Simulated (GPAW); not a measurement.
Here is a GPAW 26.7.0 calculation.

Contents of run.py:

```python
from ase.calculators.mixing import SumCalculator
from ase.filters import FrechetCellFilter
from ase.io import read, write
from ase.optimize import BFGS
from dftd3.ase import DFTD3
from gpaw import GPAW, PW

atoms = read('InAs.xyz')

calc = GPAW(mode=PW(600),
            xc='revPBE',
            kpts={'size': (5, 5, 3), 'gamma': True},
            occupations={'name': 'fermi-dirac', 'width': 0.05},
            nbands=31,
            convergence={'density': 1e-05, 'energy': 1e-05},
            maxiter=150,
            txt='gpaw.txt')
atoms.calc = SumCalculator([calc, DFTD3(method='revpbe', damping='d3zero')])
opt = BFGS(FrechetCellFilter(atoms), trajectory='relax.traj', logfile='-')
done = opt.run(fmax=0.02, steps=40)
calc.write('gs.gpw')
write('result.traj', atoms)
print('Converged:', done)
print('Cell:', atoms.cell.cellpar().round(4))
print('Volume:', round(atoms.get_volume(), 4))
print(atoms.get_scaled_positions().round(5))
```

InAs.xyz

```xyz
4
Lattice="4.3113997005 0.0000000000 0.0000000000 -2.1556998503 3.7337816665 0.0000000000 0.0000000000 0.0000000000 7.0887855800" Properties=species:S:1:pos:R:3 pbc="T T T"
In    -0.0000000002      2.4891877778      0.0041691984
In     2.1556998504      1.2445938887      3.5485619884
As    -0.0000000002      2.4891877778      2.6576697869
As     2.1556998504      1.2445938887      6.2020625769
```

Potentials or basis: the program's PAW data sets (release 1.2.1) made for this functional, pw.

Run with:

```console
$ OMP_NUM_THREADS=1 python run.py
```

Question: What does it give for the space group after relaxing (to 0.05 Å)?

Answer: P6_3mc (No. 186).

Question: Predict the relaxed cell.

Answer: a = 4.326 Å, b = 4.326 Å, c = 7.111 Å, α = 90.00°, β = 90.00°, γ = 120.00°.

The path:
```tsv
step	energy change (eV)	largest force (eV/Å)	pressure (GPa)	volume (Å³)
1	0.0000	0.0327	0.54	114.11
2	-0.0005	0.0250	0.48	114.23
3	-0.0022	0.0244	0.08	115.09
4	-0.0022	0.0208	0.05	115.15
5	-0.0023	0.0037	0.00	115.28
```

Time and hardware: the revPBE+D3 cell relaxation behind this (4 atoms in its input) needed 1.8 min on one thread of Intel Xeon Platinum 8375C (Ice Lake). The host was shared with other jobs.
